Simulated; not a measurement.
# CH5AlGaNO: a spread of methods and bases, part 2 of 2

Gaussian basis; the settings change from run to run. Earlier steps stand in the parts before.

## 7. PBEsol/aug-cc-pVTZ

Options: atoms shaken by 0.08 Å.

in.yaml

```yaml
crystal:
  periodic: [false, false, false]
  atoms:
    - {symbol: N, position_ang: [-2.575207, 0.082356, -0.073406]}
    - {symbol: Ga, position_ang: [-0.790235, 0.090710, -0.105147]}
    - {symbol: C, position_ang: [0.568669, -0.445599, 0.904306]}
    - {symbol: Al, position_ang: [1.641943, -0.054768, -0.529981]}
    - {symbol: O, position_ang: [3.157735, 0.889380, -1.053940]}
    - {symbol: H, position_ang: [-3.201187, -0.120053, 0.755200]}
    - {symbol: H, position_ang: [-3.196665, 0.360291, -0.903408]}
    - {symbol: H, position_ang: [0.567128, -1.666114, 0.641741]}
    - {symbol: H, position_ang: [0.794071, -0.632510, 2.095522]}
    - {symbol: H, position_ang: [3.280253, 1.156017, -1.850102]}
basis:
  gaussian: {orbitals: aug-cc-pVTZ}
hamiltonian: {xc: {name: PBEsol}}
output: {forces: true}
```

Command:

```bash
$ dft run in.yaml --threads 4 --pin off --events-out ev --progress --plain --max-ram 10444MiB
```

Log (excerpt; [...] marks lines left out):

```text
Functional definition: PBEsol
  name "PBEsol"
  cite "Perdew et al., Phys. Rev. Lett. 100, 136406 (2008) doi:10.1103/PhysRevLett.100.136406"
  cite "Perdew, Burke & Ernzerhof, Phys. Rev. Lett. 77, 3865 (1996) doi:10.1103/PhysRevLett.77.3865"
  parent pbesol
[...]
1730 factors; their error is unknown
[...]
mean field -63545.94484984 eV, -2335.2704002431 hartree, gradient 3.7e-5 eV, S^2 0.000000; 0 other end points of the search recorded, 0 dependent functions left out
[...]
reference -63545.94493452 eV, -2335.2704033550 hartree; 35, 35 occupied and 327, 327 virtual orbitals, 1730 factors
Total energy: -63545.94493452 eV, -2335.2704033550 hartree
Atom 0 at    -2.575207     0.082356    -0.073406 Å, force    -2.831545     0.252907    -0.260809 eV/Å
Atom 1 at    -0.790235     0.090710    -0.105147 Å, force    -2.468518     0.959909    -3.279016 eV/Å
Atom 2 at     0.568669    -0.445599     0.904306 Å, force     3.620293    -4.938876     6.799087 eV/Å
Atom 3 at     1.641943    -0.054768    -0.529981 Å, force     2.181832     2.305787    -2.869678 eV/Å
Atom 4 at     3.157735     0.889380    -1.053940 Å, force    -2.986499    -4.242570     9.848349 eV/Å
Atom 5 at    -3.201187    -0.120053     0.755200 Å, force     0.932313     0.287630    -0.985612 eV/Å
Atom 6 at    -3.196665     0.360291    -0.903408 Å, force     1.327809    -0.464633     1.487270 eV/Å
Atom 7 at     0.567128    -1.666114     0.641741 Å, force    -0.303285     2.259271     0.031466 eV/Å
Atom 8 at     0.794071    -0.632510     2.095522 Å, force    -0.624597     0.807979    -2.010758 eV/Å
Atom 9 at     3.280253     1.156017    -1.850102 Å, force     1.152197     2.772597    -8.760298 eV/Å
Dipole moment:    -0.374362    -0.206080     0.138023 e Å
```

It took 3.4 s on 4 threads of Intel Xeon 6975P-C, shared host; peak memory 0.69 GiB.

Largest force 11.131 eV/Å, dipole 2.16 D.

## 8. wB97X-V/x2c-TZVPPall

Set apart from the defaults: high accuracy.

in.yaml

```yaml
crystal:
  periodic: [false, false, false]
  atoms:
    - {symbol: N, position_ang: [-2.614957, 0.178436, -0.099925]}
    - {symbol: Ga, position_ang: [-0.825766, 0.050405, -0.359507]}
    - {symbol: C, position_ang: [0.626967, -0.608059, 0.962568]}
    - {symbol: Al, position_ang: [1.560667, 0.151446, -0.531575]}
    - {symbol: O, position_ang: [3.063662, 0.829353, -0.912873]}
    - {symbol: H, position_ang: [-3.067654, -0.074347, 0.763550]}
    - {symbol: H, position_ang: [-3.275167, 0.423987, -0.817743]}
    - {symbol: H, position_ang: [0.543546, -1.681147, 0.690501]}
    - {symbol: H, position_ang: [0.722351, -0.529991, 2.047074]}
    - {symbol: H, position_ang: [3.266361, 1.259918, -1.742069]}
basis:
  gaussian: {orbitals: x2c-TZVPPall}
hamiltonian: {xc: {name: wB97X-V}}
accuracy: high
output: {forces: true}
```

Launched as before.

Log (excerpt; [...] marks lines left out):

```text
Functional definition: wB97X-V
  name "wB97X-V"
  cite "Mardirossian & Head-Gordon, Phys. Chem. Chem. Phys. 16, 9904 (2014) doi:10.1039/C3CP54374A"
  cite "Becke, J. Chem. Phys. 107, 8554 (1997) doi:10.1063/1.475007"
  cite "Vydrov & Van Voorhis, J. Chem. Phys. 133, 244103 (2010) doi:10.1063/1.3521275"
[...]
      + integral(e_c_pw_opposite_spin*poly(b97_u_opposite, cos0, cos1)) + vv10(b, c)
4323 factors; integrals over basis functions are off by at most 3.7e-8 eV
567 factors; integrals over basis functions are off by at most 2.2e-9 eV
[...]
mean field -64158.47870504 eV, -2357.7806042315 hartree, gradient 3.3e-8 eV, S^2 0.000000; 0 other end points of the search recorded, 0 dependent functions left out
[...]
reference -64158.47870482 eV, -2357.7806042234 hartree; 35, 35 occupied and 218, 218 virtual orbitals, 4323 factors
Total energy: -64158.47870482 eV, -2357.7806042234 hartree
Relativity: scalar
Atom 0 at    -2.614957     0.178436    -0.099925 Å, force     0.196611    -0.023101    -0.025212 eV/Å
Atom 1 at    -0.825766     0.050405    -0.359507 Å, force     0.080433     0.014002     0.044681 eV/Å
Atom 2 at     0.626967    -0.608059     0.962568 Å, force    -0.035012     0.001636    -0.047620 eV/Å
Atom 3 at     1.560667     0.151446    -0.531575 Å, force    -0.262007     0.000197     0.115370 eV/Å
Atom 4 at     3.063662     0.829353    -0.912873 Å, force    -0.003569     0.004709    -0.092853 eV/Å
Atom 5 at    -3.067654    -0.074347     0.763550 Å, force     0.005758    -0.002707     0.002318 eV/Å
Atom 6 at    -3.275167     0.423987    -0.817743 Å, force    -0.003800     0.004265    -0.012133 eV/Å
Atom 7 at     0.543546    -1.681147     0.690501 Å, force    -0.006277    -0.005977     0.009118 eV/Å
Atom 8 at     0.722351    -0.529991     2.047074 Å, force    -0.004461     0.003572    -0.017679 eV/Å
Atom 9 at     3.266361     1.259918    -1.742069 Å, force     0.032324     0.003403     0.024010 eV/Å
Dipole moment:    -0.215019     0.046070    -0.226142 e Å
```

Wall time 29 s (4 threads of Intel Xeon 6975P-C, shared host); peak memory 2.2 GiB.

Largest force 0.286 eV/Å, dipole 1.52 D.

## 9. B3LYP5/def2-TZVPP

Changes to in.yaml since step 8:

```diff
@@ -14,5 +14,4 @@
 basis:
-  gaussian: {orbitals: x2c-TZVPPall}
-hamiltonian: {xc: {name: wB97X-V}}
-accuracy: high
+  gaussian: {orbitals: def2-TZVPP}
+hamiltonian: {xc: {name: B3LYP5}}
 output: {forces: true}
```

Launched as before.

Log (excerpt; [...] marks lines left out):

```text
Functional definition: B3LYP5
  name "B3LYP5"
  cite "Stephens, Devlin, Chabalowski & Frisch, J. Phys. Chem. 98, 11623 (1994) doi:10.1021/j100096a001"
  cite "Becke, Phys. Rev. A 38, 3098 (1988) doi:10.1103/PhysRevA.38.3098"
  cite "Lee, Yang & Parr, Phys. Rev. B 37, 785 (1988) doi:10.1103/PhysRevB.37.785"
  cite "Vosko, Wilk & Nusair, Can. J. Phys. 58, 1200 (1980) doi:10.1139/p80-159"
[...]
1477 factors; their error is unknown
[...]
mean field -63628.41965259 eV, -2338.3012933409 hartree, gradient 6.0e-5 eV, S^2 0.000000; 0 other end points of the search recorded, 0 dependent functions left out
[...]
reference -63628.41993001 eV, -2338.3013035357 hartree; 35, 35 occupied and 218, 218 virtual orbitals, 1477 factors
Total energy: -63628.41993001 eV, -2338.3013035357 hartree
Atom 0 at    -2.614957     0.178436    -0.099925 Å, force    -0.242603     0.014644     0.052448 eV/Å
Atom 1 at    -0.825766     0.050405    -0.359507 Å, force     0.075646     0.069459    -0.203288 eV/Å
Atom 2 at     0.626967    -0.608059     0.962568 Å, force     0.109709    -0.181118     0.160547 eV/Å
Atom 3 at     1.560667     0.151446    -0.531575 Å, force    -0.012266    -0.052848     0.018172 eV/Å
Atom 4 at     3.063662     0.829353    -0.912873 Å, force     0.087705     0.047582    -0.014188 eV/Å
Atom 5 at    -3.067654    -0.074347     0.763550 Å, force    -0.049815    -0.001801     0.025245 eV/Å
Atom 6 at    -3.275167     0.423987    -0.817743 Å, force    -0.043488     0.008125    -0.012280 eV/Å
Atom 7 at     0.543546    -1.681147     0.690501 Å, force     0.016500     0.054179     0.065948 eV/Å
Atom 8 at     0.722351    -0.529991     2.047074 Å, force    -0.000617     0.000689    -0.047630 eV/Å
Atom 9 at     3.266361     1.259918    -1.742069 Å, force     0.059228     0.041090    -0.044974 eV/Å
Dipole moment:    -0.244966     0.050800    -0.206016 e Å
```

Run time: 2.7 s. Hardware: 4 threads of Intel Xeon 6975P-C, shared host; peak memory 0.78 GiB.

Largest force 0.266 eV/Å, dipole 1.56 D.

## 10. PBEsol/def2-SVP

This run has density fitting with def2-universal-jkfit.

Changes to in.yaml since step 9:

```diff
@@ -14,4 +14,4 @@
 basis:
-  gaussian: {orbitals: def2-TZVPP}
-hamiltonian: {xc: {name: B3LYP5}}
+  gaussian: {orbitals: def2-SVP, fitting: {mean_field: def2-universal-jkfit}}
+hamiltonian: {xc: {name: PBEsol}}
 output: {forces: true}
```

Same command.

Log (excerpt; [...] marks lines left out):

```text
Functional definition: PBEsol
  name "PBEsol"
  cite "Perdew et al., Phys. Rev. Lett. 100, 136406 (2008) doi:10.1103/PhysRevLett.100.136406"
  cite "Perdew, Burke & Ernzerhof, Phys. Rev. Lett. 77, 3865 (1996) doi:10.1103/PhysRevLett.77.3865"
  parent pbesol
[...]
713 factors; integrals over basis functions are off by at most 2.3e-1 eV
[...]
mean field -63532.29337028 eV, -2334.7687176226 hartree, gradient 4.0e-5 eV, S^2 0.000000; 0 other end points of the search recorded, 0 dependent functions left out
[...]
reference -63532.29341567 eV, -2334.7687192906 hartree; 35, 35 occupied and 82, 82 virtual orbitals, 713 factors
Total energy: -63532.29341567 eV, -2334.7687192906 hartree
Atom 0 at    -2.614957     0.178436    -0.099925 Å, force     0.824204    -0.006918    -0.055141 eV/Å
Atom 1 at    -0.825766     0.050405    -0.359507 Å, force     0.037200     0.003536    -0.088592 eV/Å
Atom 2 at     0.626967    -0.608059     0.962568 Å, force    -0.114315     0.402346    -0.305195 eV/Å
Atom 3 at     1.560667     0.151446    -0.531575 Å, force    -0.408558    -0.204297    -0.061167 eV/Å
Atom 4 at     3.063662     0.829353    -0.912873 Å, force     0.274303    -0.127791     0.599877 eV/Å
Atom 5 at    -3.067654    -0.074347     0.763550 Å, force    -0.343847    -0.192113     0.709994 eV/Å
Atom 6 at    -3.275167     0.423987    -0.817743 Å, force    -0.505247     0.203577    -0.606961 eV/Å
Atom 7 at     0.543546    -1.681147     0.690501 Å, force    -0.043890    -0.516914    -0.174646 eV/Å
Atom 8 at     0.722351    -0.529991     2.047074 Å, force     0.061296     0.046692     0.706927 eV/Å
Atom 9 at     3.266361     1.259918    -1.742069 Å, force     0.218854     0.391883    -0.725097 eV/Å
Dipole moment:    -0.275986     0.066068    -0.155199 e Å
```

Wall time 0.55 s (4 threads of Intel Xeon 6975P-C, shared host).

Largest force 0.853 eV/Å, dipole 1.55 D.

## 11. All runs side by side

```csv
level,charge,multiplicity,geometry,functions,energy (eV),time
r2SCAN/cc-pVTZ,0,1,relaxed,237,-63631.073,2.5 s
r2SCANh/cc-pVTZ-DK,0,1,shaken,237,-64160.771,3.8 s
HSE06/aug-pcseg-2,0,1,relaxed,362,-63619.137,4.5 s
r2SCANh/aug-cc-pVTZ,0,1,relaxed,362,-63630.589,16 s
SVWN5/def2-mTZVPP,0,1,relaxed,150,-63485.903,0.5 s
PBEsol/aug-cc-pVTZ,0,1,shaken,362,-63545.945,3.4 s
wB97X-V/x2c-TZVPPall,0,1,relaxed,253,-64158.479,29 s
B3LYP5/def2-TZVPP,0,1,relaxed,253,-63628.420,2.7 s
PBEsol/def2-SVP,0,1,relaxed,117,-63532.293,0.55 s
```

## 12. Results

What follows sums up all 2 parts.

| quantity | value |
| --- | --- |
| runs | 9 |
| quickest | SVWN5/def2-mTZVPP, 0.5 s |
| slowest | wB97X-V/x2c-TZVPPall, 29 s |
| spread of total energies, same state and geometry | 672.6 eV |
| dipole, same state and geometry | 1.40 to 1.56 D |

Run time spans a factor of 57, from SVWN5/def2-mTZVPP to wB97X-V/x2c-TZVPPall. The jobs differ in tasks and options as well as level. The totals spread over 673 eV; they can't be compared across methods or bases. Some of these runs are scalar-relativistic and others not, which shifts the totals of all-electron atoms past neon by several eV an atom and more; core potentials, where a basis has them, take the core out of the total altogether. At the PBE0-D4/def2-TZVP geometry and in the same state, the sound runs without point charges leave forces up to 0.85 eV/Å (PBEsol/def2-SVP), against 11.1 eV/Å where the atoms were moved. At that geometry and state the dipole changes by 11 % between the lowest and highest value.
